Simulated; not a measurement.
# In3GaN4: a trial structure relaxed

Aim: relax In3GaN4 from this start, structure listed in a database for this formula (P6_3mc, No. 186), and see where it ends.

Computed with an electronic-structure code (DFT PBEsol, scalar-relativistic, plane waves, PAW, unless a step's input says otherwise).

1 further run of the same task is left out (set aside as unsound or not needed).

## 1. Starting point

Symmetry: P6_3mc, No. 186, hexagonal system. Conventional cell: a = 6.971 Å, b = 6.971 Å, c = 5.668 Å, α = 90.00°, β = 90.00°, γ = 120.00°. Around In (site symmetry m) lie 4 N at 2.16 to 2.19 Å. Around Ga (site symmetry 3m) lie 4 N at 1.97 to 2.00 Å. N (site symmetry m) is surrounded by 1 Ga at 2.00 Å and 3 In at 2.19 Å. Around N (site symmetry 3m) lie 1 Ga at 1.97 Å and 3 In at 2.16 Å.

Structure file:

```cif
data_structure
_symmetry_space_group_name_H-M 'P 1'
_symmetry_Int_Tables_number 1
_cell_length_a 6.9715
_cell_length_b 6.9715
_cell_length_c 5.6681
_cell_angle_alpha 90.000
_cell_angle_beta 90.000
_cell_angle_gamma 120.000
_cell_volume 238.57
loop_
_atom_site_label
_atom_site_type_symbol
_atom_site_fract_x
_atom_site_fract_y
_atom_site_fract_z
_atom_site_occupancy
In1 In 0.16961 0.83039 0.49908 1
In2 In 0.66078 0.83039 0.49908 1
In3 In 0.16961 0.33922 0.49908 1
In4 In 0.83039 0.66078 0.99908 1
In5 In 0.33922 0.16961 0.99908 1
In6 In 0.83039 0.16961 0.99908 1
Ga1 Ga 0.66667 0.33333 0.49938 1
Ga2 Ga 0.33333 0.66667 0.99938 1
N1 N 0.17696 0.82304 0.88577 1
N2 N 0.64608 0.82304 0.88577 1
N3 N 0.17696 0.35392 0.88577 1
N4 N 0.66667 0.33333 0.84607 1
N5 N 0.33333 0.66667 0.34607 1
N6 N 0.82304 0.64608 0.38577 1
N7 N 0.35392 0.17696 0.38577 1
N8 N 0.82304 0.17696 0.38577 1
```

## 2. Probe: one point at the start

The input, input.yaml:

```yaml
crystal:
  lattice:
    - [6.9714699473, 0.0, 0.0]
    - [-3.4857349736, 6.0374700761, 0.0]
    - [0.0, 0.0, 5.6681]
  atoms:
    - { symbol: In, position: [0.169609, 0.830391, 0.49908] }
    - { symbol: In, position: [0.660782, 0.830391, 0.49908] }
    - { symbol: In, position: [0.169609, 0.339218, 0.49908] }
    - { symbol: In, position: [0.830391, 0.660782, 0.99908] }
    - { symbol: In, position: [0.339218, 0.169609, 0.99908] }
    - { symbol: In, position: [0.830391, 0.169609, 0.99908] }
    - { symbol: Ga, position: [0.66666667, 0.33333333, 0.499384] }
    - { symbol: Ga, position: [0.33333333, 0.66666667, 0.999384] }
    - { symbol: "N", position: [0.1769595, 0.8230405, 0.885769] }
    - { symbol: "N", position: [0.646081, 0.8230405, 0.885769] }
    - { symbol: "N", position: [0.1769595, 0.353919, 0.885769] }
    - { symbol: "N", position: [0.66666667, 0.33333333, 0.846069] }
    - { symbol: "N", position: [0.33333333, 0.66666667, 0.346069] }
    - { symbol: "N", position: [0.8230405, 0.646081, 0.385769] }
    - { symbol: "N", position: [0.353919, 0.1769595, 0.385769] }
    - { symbol: "N", position: [0.8230405, 0.1769595, 0.385769] }
basis:
  ecutwfc: 420
kpoints:
  mp_grid: { grid: [3, 3, 4] }
hamiltonian:
  xc: pbesol
scf:
  occupations: { method: gaussian, width: 0.1 }
  lower_state_search: "off"
output:
  forces: true
  stress: true
  eigenvalues: true
```

Launch:

```bash
dft run input.yaml --threads 1 --pin off --max-ram 2560MiB --backend cpu --events-out ev --progress --plain --runs-dir out
```

Standard output (excerpt; [...] marks lines left out):

```text
Warning: RAYON_NUM_THREADS=1 ignored (pool sized by the plan → 1); use --threads N
[...]
Pseudopotentials: kind: paw
Pseudopotential: In, paw, valence charge 13, recommended cutoff 420 eV (normal), In.paw
Pseudopotential: Ga, paw, valence charge 13, recommended cutoff 420 eV (normal), Ga.paw
Pseudopotential: N, paw, valence charge 5, recommended cutoff 420 eV (normal), N.paw
Functional definition: PBEsol
[...]
Crystal: 16 atoms, lattice volume = 238.571 Å³
Basis set: ecut = 420 eV, 4669 PW (Γ), exchange–correlation on 96×96×80 points (8 copies of the dense FFT grid, shifted against one another)
Bands: 88, of which v1, the nominal top of the filled ones, is band 72 counted from 1 (71 counted from 0)
[...]
Entropy (-TS):   -0.004843 eV (-0.303 meV/atom)
Fermi energy:    8.983377 eV
[...]
--- Forces (eV/Å), atoms counted from 1 ---
  atom   1  In     0.01840629    -0.01062688    -0.04004076
  atom   2  In    -0.01840629    -0.01062688    -0.04004076
  atom   3  In     0.00000000     0.02125375    -0.04004076
  atom   4  In    -0.00000000    -0.02125375    -0.04004076
  atom   5  In     0.01840629     0.01062688    -0.04004076
  atom   6  In    -0.01840629     0.01062688    -0.04004076
  atom   7  Ga     0.00000000    -0.00000000     0.01635562
  atom   8  Ga    -0.00000000     0.00000000     0.01635562
[...]
--- Stress (GPa, compression-positive) ---
       -5.026862       0.000000       0.000000
        0.000000      -5.026862      -0.000000
        0.000000       0.000000      -5.281831
  P = ⅓ Tr σ = -5.1119 GPa (-51.119 kbar)
--- Band table (eV; the first three rows and the last of 9) ---
[...]
```

Run time: 10 s. Hardware: 1 thread of Intel Xeon 6975P-C (Granite Rapids), shared host; peak memory 0.57 GiB.

From the probe: pressure -5.1 GPa, largest force 0.10 eV/Å, gap on this mesh none (metal). Stress or forces are large, so a loose relaxation on a coarse mesh comes first.

(Continued in part 2 of 3.)
